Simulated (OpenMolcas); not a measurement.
# Tb²⁺ among point charges: CASSCF levels and susceptibility, part 2 of 2

Aim: the splitting of the states of Tb²⁺ in the field of 6 point charges, its lowest levels with spin-orbit coupling and its magnetic susceptibility.

OpenMolcas 26.06; ANO-RCC-VDZP, DKH2, active space 9 electrons in 7 orbitals (4f), orbitals: highest spin of each parity. Surroundings: 6 point charges of -0.25 e arranged as a trigonal antiprism (D3d), 2.69 Å from the ion, with a polar angle of 59.7° against the regular 54.74°.

### 6 RASSI: spin-orbit coupling between the states

a.inp reads:

```
&RASSI
NrOfJobIphs=3 21 108 41
1 2 3 4 5 6 7 8 9 10 11 12 13 14 15 16 17 18 19 20 21
1 2 3 4 5 6 7 8 9 10 11 12 13 14 15 16 17 18 19 20 21 22 23 24 25 26 27
28 29 30 31 32 33 34 35 36 37 38 39 40 41 42 43 44 45 46 47 48 49 50 51
52 53 54 55 56 57 58 59 60 61 62 63 64 65 66 67 68 69 70 71 72 73 74 75
76 77 78 79 80 81 82 83 84 85 86 87 88 89 90 91 92 93 94 95 96 97 98 99
100 101 102 103 104 105 106 107 108
1 2 3 4 5 6 7 8 9 10 11 12 13 14 15 16 17 18 19 20 21 22 23 24 25 26 27
28 29 30 31 32 33 34 35 36 37 38 39 40 41
IphNames
JOB001
JOB002
JOB003
EJob
SpinOrbit
DIPRint=1.0
SOCoupling=1000.0
Subsets=2
Property=9
'ANGMOM' 1 'ANGMOM' 2 'ANGMOM' 3 'MLTPL  1' 1 'MLTPL  1' 2 'MLTPL  1' 3
'AMFI' 1 'AMFI' 2 'AMFI' 3
SOProperty=3
'ANGMOM' 1 'ANGMOM' 2 'ANGMOM' 3
```

The log of the run:

```text
SPIN-FREE ENERGIES:
  (Shifted by EMIN (a.u.) =     -11698.6244840182)

 SF State       Relative EMIN(au)   Rel lowest level(eV)    D:o, cm**(-1)      L_eff

     1             0.0000000000        0.0000000000              0.0000         5.0
     2             0.0000317330        0.0008634980              6.9646         5.0
     3             0.0000317335        0.0008635134              6.9647         5.0
     4             0.0001155221        0.0031435163             25.3542         5.0
     5             0.0001155221        0.0031435163             25.3542         5.0
     6             0.0002055510        0.0055933263             45.1132         5.0
     7             0.0002349891        0.0063943794             51.5741         5.0
     8             0.0003589025        0.0097662335             78.7700         5.0
     9             0.0003589025        0.0097662335             78.7700         5.0
    10             0.0006534496        0.0177812683            143.4156         5.0
    11             0.0006534496        0.0177812683            143.4156         5.0
    12             0.0313679337        0.8535649599           6884.4657         3.0
    13             0.0314176605        0.8549180952           6895.3795         3.0
    14             0.0314419009        0.8555777106           6900.6996         3.0
    15             0.0314419009        0.8555777106           6900.6996         3.0
    16             0.0315584176        0.8587482908           6926.2721         3.0
    17             0.0315584176        0.8587482908           6926.2721         3.0
    18             0.0316208470        0.8604470817           6939.9737         3.0
    22             0.1033977717        2.8135967038          22693.1878         6.0
    23             0.1034078681        2.8138714398          22695.4037         6.0
    24             0.1034078681        2.8138714398          22695.4037         6.0
    25             0.1034361438        2.8146408599          22701.6095         6.0
    26             0.1034361438        2.8146408599          22701.6095         6.0
    27             0.1034620941        2.8153470045          22707.3050         6.0
    28             0.1035091852        2.8166284198          22717.6403         6.0
    29             0.1035420746        2.8175233833          22724.8586         6.0
    30             0.1035420746        2.8175233833          22724.8586         6.0
    31             0.1036133881        2.8194639240          22740.5102         6.0
    32             0.1036133881        2.8194639240          22740.5102         6.0
    33             0.1037426197        2.8229804947          22768.8732         6.0
    34             0.1037436328        2.8230080617          22769.0956         6.0
    35             0.1046345054        2.8472499413          22964.6195         3.0
    36             0.1046458041        2.8475573951          22967.0993         3.0
    37             0.1046458041        2.8475573951          22967.0993         3.0
    38             0.1047314581        2.8498881591          22985.8982         3.0
    39             0.1047399494        2.8501192174          22987.7618         3.0
    40             0.1047399494        2.8501192174          22987.7618         3.0
    41             0.1048728817        2.8537364919          23016.9371         3.0
    42             0.1051300042        2.8607331516          23073.3689         9.0
    43             0.1051300042        2.8607331516          23073.3689         9.0
Eigenvalues of complex Hamiltonian:
   -----------------------------------
  (Shifted by EMIN (a.u.) =     -11698.6244840182)

 SO State       Relative EMIN(au)   Rel lowest level(eV)    D:o, cm**(-1)     J-value

     1            -0.0234620374        0.0000000000              0.0000         7.3
     2            -0.0234620374        0.0000000000              0.0000         7.3
     3            -0.0234416277        0.0005553762              4.4794         7.2
     4            -0.0234416277        0.0005553762              4.4794         7.2
     5            -0.0234024490        0.0016214811             13.0781         7.0
     6            -0.0234024490        0.0016214811             13.0781         7.0
     7            -0.0233409313        0.0032954654             26.5797         6.8
     8            -0.0233409313        0.0032954654             26.5797         6.8
     9            -0.0232714659        0.0051857153             41.8256         6.3
    10            -0.0232714659        0.0051857153             41.8256         6.3
    11            -0.0231854987        0.0075250005             60.6932         5.5
    12            -0.0231854987        0.0075250005             60.6932         5.5
    13            -0.0230647269        0.0108113677             87.1996         4.3
    14            -0.0230647269        0.0108113677             87.1996         4.3
    15            -0.0228687093        0.0161452791            130.2205         2.3
    16            -0.0228687093        0.0161452791            130.2205         2.3
    17            -0.0103249215        0.3574791344           2883.2637         6.4
    18            -0.0103249215        0.3574791344           2883.2637         6.4
    19            -0.0103084650        0.3579269380           2886.8754         6.3
    20            -0.0103084650        0.3579269380           2886.8754         6.3
    21            -0.0102744095        0.3588536348           2894.3498         6.0
    22            -0.0102744095        0.3588536348           2894.3498         6.0
    23            -0.0102174068        0.3604047570           2906.8604         5.6
    24            -0.0102174068        0.3604047570           2906.8604         5.6
    25            -0.0101363342        0.3626108555           2924.6538         4.9
    26            -0.0101363342        0.3626108555           2924.6538         4.9
    27            -0.0100251091        0.3656374460           2949.0649         3.9
    28            -0.0100251091        0.3656374460           2949.0649         3.9
    29            -0.0098823805        0.3695212884           2980.3902         2.1
    30            -0.0098823805        0.3695212884           2980.3902         2.1
    31            -0.0006506625        0.6207291329           5006.5181         5.5
    32            -0.0006506625        0.6207291329           5006.5181         5.5
    33            -0.0006300645        0.6212896322           5011.0388         5.3
    34            -0.0006300645        0.6212896322           5011.0388         5.3
    35            -0.0005845683        0.6225276485           5021.0241         5.0
    36            -0.0005845683        0.6225276485           5021.0241         5.0
    37            -0.0005082483        0.6246044214           5037.7744         4.4
    38            -0.0005082483        0.6246044214           5037.7744         4.4
    39            -0.0004042703        0.6274338051           5060.5949         3.5
    40            -0.0004042703        0.6274338051           5060.5949         3.5
    41            -0.0002912970        0.6305079673           5085.3897         1.9
Weights of the five most important spin-orbit-free states for each spin-orbit state.

 SO State  Total energy (au)           Spin-free states, spin, and weights
 -------------------------------------------------------------------------------------------------------
    1        -0.023462       1 2.5  0.3354    2 2.5  0.2312    3 2.5  0.2312    4 2.5  0.0704    5 2.5  0.0704
    2        -0.023462       1 2.5  0.3354    2 2.5  0.2312    3 2.5  0.2312    4 2.5  0.0704    5 2.5  0.0704
    3        -0.023442       1 2.5  0.2441    3 2.5  0.2054    2 2.5  0.2054    4 2.5  0.1154    5 2.5  0.1154
    4        -0.023442       1 2.5  0.2441    3 2.5  0.2054    2 2.5  0.2054    4 2.5  0.1154    5 2.5  0.1154
    5        -0.023402       5 2.5  0.1787    4 2.5  0.1787    3 2.5  0.1594    2 2.5  0.1594    6 2.5  0.1182
    6        -0.023402       5 2.5  0.1787    4 2.5  0.1787    3 2.5  0.1594    2 2.5  0.1594    6 2.5  0.1182
    7        -0.023341       7 2.5  0.2010    4 2.5  0.1919    5 2.5  0.1919    6 2.5  0.1062    3 2.5  0.0827
    8        -0.023341       7 2.5  0.2010    4 2.5  0.1919    5 2.5  0.1919    6 2.5  0.1062    3 2.5  0.0827
    9        -0.023271       7 2.5  0.2318    6 2.5  0.2089    4 2.5  0.1245    5 2.5  0.1245    9 2.5  0.1110
   10        -0.023271       7 2.5  0.2318    6 2.5  0.2089    4 2.5  0.1245    5 2.5  0.1245    9 2.5  0.1110
   11        -0.023185       9 2.5  0.2209    8 2.5  0.2209    6 2.5  0.1983    7 2.5  0.1847   10 2.5  0.0467
   12        -0.023185       9 2.5  0.2209    8 2.5  0.2209    6 2.5  0.1983    7 2.5  0.1847   10 2.5  0.0467
```

These steps: 68 s of run time, 1 thread of Intel Xeon 6975P-C (Granite Rapids), shared host.

States without spin-orbit coupling:

```
  state  degeneracy  E (cm-1)  free-ion L (%)
    6A2           1         0         H (100)
     6E           2         7         H (100)
     6E           2        25         H (100)
    6A1           1        45         H (100)
    6A2           1        52         H (100)
     6E           2        79         H (100)
     6E           2       143         H (100)
    6A2           1      6884         F (100)
    6A1           1      6895         F (100)
     6E           2      6901         F (100)
     6E           2      6926         F (100)
    6A2           1      6940         F (100)
    4A1           1     22693         I (100)
     4E           2     22695         I (100)
     4E           2     22702         I (100)
    4A2           1     22707         I (100)
    4A1           1     22718         I (100)
     4E           2     22725         I (100)
     4E           2     22741         I (100)
quartet           2     22769         I (100)
    4A2           1     22965         F (100)
     4E           2     22967         F (100)
    4A1           1     22986          F (99)
     4E           2     22988         F (100)
```

With spin-orbit coupling:

```
E (cm-1)  Degeneracy  Label  2S+1     J  abs mJ (%)                 g
     0.0           2   E1/2     6  7.50    1/2 (69)  1.21 10.36 10.36
     4.5           2   E3/2     6  7.50    3/2 (86)    0.00 0.00 5.11
    13.1           2   E1/2     6  7.50    5/2 (75)    3.15 3.15 5.56
    26.6           2   E1/2     6  7.50    7/2 (76)    3.40 3.40 7.93
    41.8           2   E3/2     6  7.50    9/2 (85)   0.00 0.00 10.92
    60.7           2   E1/2     6  7.50   11/2 (91)   0.01 0.01 13.86
    87.2           2   E1/2     6  7.50   13/2 (96)   0.01 0.01 16.93
   130.2           2   E3/2     6  7.50   15/2 (99)   0.00 0.00 19.85
    2883           2   E1/2     6  6.50    1/2 (92)    1.19 8.88 8.88
    2887           2   E3/2     6  6.50    3/2 (98)    0.00 0.00 4.00
    2894           2   E1/2     6  6.50    5/2 (94)    1.58 1.58 5.97
    2907           2   E1/2     6  6.50    7/2 (95)    1.65 1.65 8.59
    2925           2   E3/2     6  6.50    9/2 (98)   0.00 0.00 11.38
    2949           2   E1/2     6  6.50   11/2 (99)   0.00 0.00 14.02
    2980           2   E1/2     6  6.50  13/2 (100)   0.00 0.00 16.58
    5007           2   E1/2     6  5.50   1/2 (100)    1.21 7.22 7.22
    5011           2   E3/2     6  5.50   3/2 (100)    0.00 0.00 3.63
    5021           2   E1/2     6  5.50   5/2 (100)    0.65 0.65 6.00
    5038           2   E1/2     6  5.50   7/2 (100)    0.65 0.65 8.41
    5061           2   E3/2     6  5.50   9/2 (100)   0.00 0.00 10.84
    5085           2   E1/2     6  5.50  11/2 (100)   0.00 0.00 13.18
    6648           2   E1/2     6  4.50    1/2 (99)    1.06 5.36 5.36
    6654           2   E3/2     6  4.50   3/2 (100)    0.00 0.00 3.26
    6669           2   E1/2     6  4.50    5/2 (99)    0.45 0.45 5.32
```

The table of states holds 24 of 103 computed; the rest, higher up, is left out. Principal g values are given for doublets only; a zero marks a field direction without first-order Zeeman splitting.

Powder χT (cm³ K/mol): 10.51 at 2 K, 12.40 at 5 K, 13.21 at 10 K, 13.67 at 20 K, 13.95 at 50 K, 14.04 at 100 K, 14.06 at 150 K, 14.08 at 200 K, 14.08 at 250 K, 14.09 at 300 K.

Orbitals of the lowest block (energies include the constant potential of the surroundings):

| shell | space | energy (hartree) | mean occupation | ⟨r²⟩ (bohr²) |
| --- | --- | --- | --- | --- |
| 1s | inactive | -1917.9370 | 2.000 | 0.000598 |
| 2s | inactive | -322.7236 | 2.000 | 0.00980 |
| 2p | inactive | -287.2893 | 6.000 | 0.00792 |
| 3s | inactive | -73.6154 | 2.000 | 0.0650 |
| 3p | inactive | -62.3932 | 6.000 | 0.0652 |
| 3d | inactive | -47.4313 | 10.000 | 0.0549 |
| 4s | inactive | -15.5997 | 2.000 | 0.332 |
| 4p | inactive | -11.7961 | 6.000 | 0.374 |
| 4d | inactive | -6.3924 | 10.000 | 0.456 |
| 4f | RAS2 |  | 9.000 | 0.928 |
| 5s | inactive | -2.3207 | 2.000 | 2.07 |
| 5p | inactive | -1.3276 | 6.000 | 2.84 |

### 7 Results

What follows sums up all 2 parts.

```
                                            quantity                                value
                                              method                               CASSCF
                              spin-free ground state      6A2, 1-fold in its orbital part
first state of the same spin within the active space                      6E at 6.96 cm⁻¹
                                        lowest level  2-fold E1/2, g = 1.21, 10.36, 10.36
                                          next level                             4.5 cm⁻¹
                                         χT at 300 K                      14.09 cm³ K/mol
                           effective moment at 300 K                             10.62 μB
```

The spin-free ground state (6A2) comes to 100 % from free-ion H terms and keeps the highest spin of the shell. The quartets, doublets rest on orbitals optimised for another spin in at least one step, which raises them against the optimised states. Not all states of the active space went into the spin-orbit step. High states of lower spin are left out of the spin-orbit mixing, and CASSCF puts spin-flip levels too high. Point charges carry no covalency, so the field is a model and not that of real ligands.
